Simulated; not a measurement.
# BiRh: from the listed structure to its properties

The task, for BiRh: find the equilibrium cell and compute bands, density of states and charges.

Method: DFT LDA, scalar-relativistic, plane waves, PAW.

**Measured values to compare with.**

“The Binary Bi-Rh Phase Diagram: Stable and Metastable Phases”, 2017, pmc:6956871 reports, for a powder of BiRh at 300 K: lattice constant a 4.087 ± 0.006 Å; lattice constant c 5.669 ± 0.008 Å.

The results are compared with them further down.

**1. The structure to begin with**

It takes space group P6_3/mmc (No. 194, hexagonal). Conventional cell: a = 4.094 Å, b = 4.094 Å, c = 5.663 Å, α = 90.00°, β = 90.00°, γ = 120.00°. Bi (site symmetry -6m2) is surrounded by 6 Rh at 2.76 Å. Rh (site symmetry -3m) is surrounded by 6 Bi at 2.76 Å and 2 Rh at 2.83 Å.

Coordinates:

```
Bi Rh
1.0
     4.09400    0.00000    0.00000
    -2.04700    3.54551    0.00000
     0.00000    0.00000    5.66300
Bi Rh
2 2
Cartesian
  0.0000 2.3637 1.4158
  2.0470 1.1818 4.2473
  0.0000 0.0000 0.0000
  0.0000 0.0000 2.8315
```

Source of the structure: the Crystallography Open Database.

**2. A first look at the start**

The input, input.yaml:

```yaml
crystal:
  lattice:
    - [4.094, 0.0, 0.0]
    - [-2.047, 3.5455080031, 0.0]
    - [0.0, 0.0, 5.663]
  atoms:
    - { symbol: Bi, position: [0.3333333333, 0.6666666667, 0.25] }
    - { symbol: Bi, position: [0.6666666667, 0.3333333333, 0.75] }
    - { symbol: Rh, position: [0.0, 0.0, 0.0] }
    - { symbol: Rh, position: [0.0, 0.0, 0.5] }
basis:
  ecutwfc: 420
kpoints:
  mp_grid: { grid: [6, 6, 4] }
hamiltonian:
  xc: lda
scf:
  occupations: { method: gaussian, width: 0.1 }
output:
  forces: true
  stress: true
  eigenvalues: true
```

The run is started by

```console
> dft run input.yaml --threads 2 --pin off --max-ram 5120MiB --backend cpu --events-out ev --progress --plain --runs-dir out
```

Output, cut to the lines that bear on the results:

```text
Warning: RAYON_NUM_THREADS=2 ignored (pool sized by the plan → 2); use --threads N
[...]
Pseudopotentials: kind: paw
Pseudopotential: Bi, paw, valence charge 15, recommended cutoff 420 eV (normal), Bi.paw
Pseudopotential: Rh, paw, valence charge 17, recommended cutoff 420 eV (normal), Rh.paw
Functional definition: SPW92
[...]
Crystal: 4 atoms, lattice volume = 82.200 Å³
Basis set: ecut = 420 eV, 1603 PW (Γ)
Bands: 39, of which v1, the nominal top of the filled ones, is band 32 counted from 1 (31 counted from 0)
Symmetry: 24 space group operations
Space group: P63/mmc (ITA 194), of the structure as read, at distance tolerance 4.3e-5 Å
k-points: 21 of 144
[...]
SCF converged after 6 iterations
Free energy (F): -36729.680790 eV
[...]
E sigma→0 (E₀):  -36729.675221 eV
Entropy (-TS):   -0.011139 eV (-2.785 meV/atom)
Fermi energy:    16.120233 eV
[...]
--- Forces (eV/Å), atoms counted from 1 ---
  atom   1  Bi     0.00000000     0.00000000     0.00000000
  atom   2  Bi     0.00000000    -0.00000000    -0.00000000
  atom   3  Rh     0.00000000     0.00000000     0.00000000
  atom   4  Rh     0.00000000     0.00000000     0.00000000
[...]
--- Stress (GPa, compression-positive) ---
       -2.342376       0.000000       0.000000
       -0.000000      -2.342376      -0.000000
        0.000000      -0.000000      -3.649002
  P = ⅓ Tr σ = -2.7779 GPa (-27.779 kbar)
--- Band table (eV; the first three rows and the last of 21) ---
[...]
```

It took 3.4 s on 2 threads of Intel Xeon at 2.50GHz (Skylake/Cascade Lake), shared host; peak memory 0.4 GiB.

From the probe: pressure -2.8 GPa, largest force 0.00 eV/Å, gap on this mesh none (metal). The gap decides the next run's mesh: 12×12×8 points.

[end of part 1 of 3]
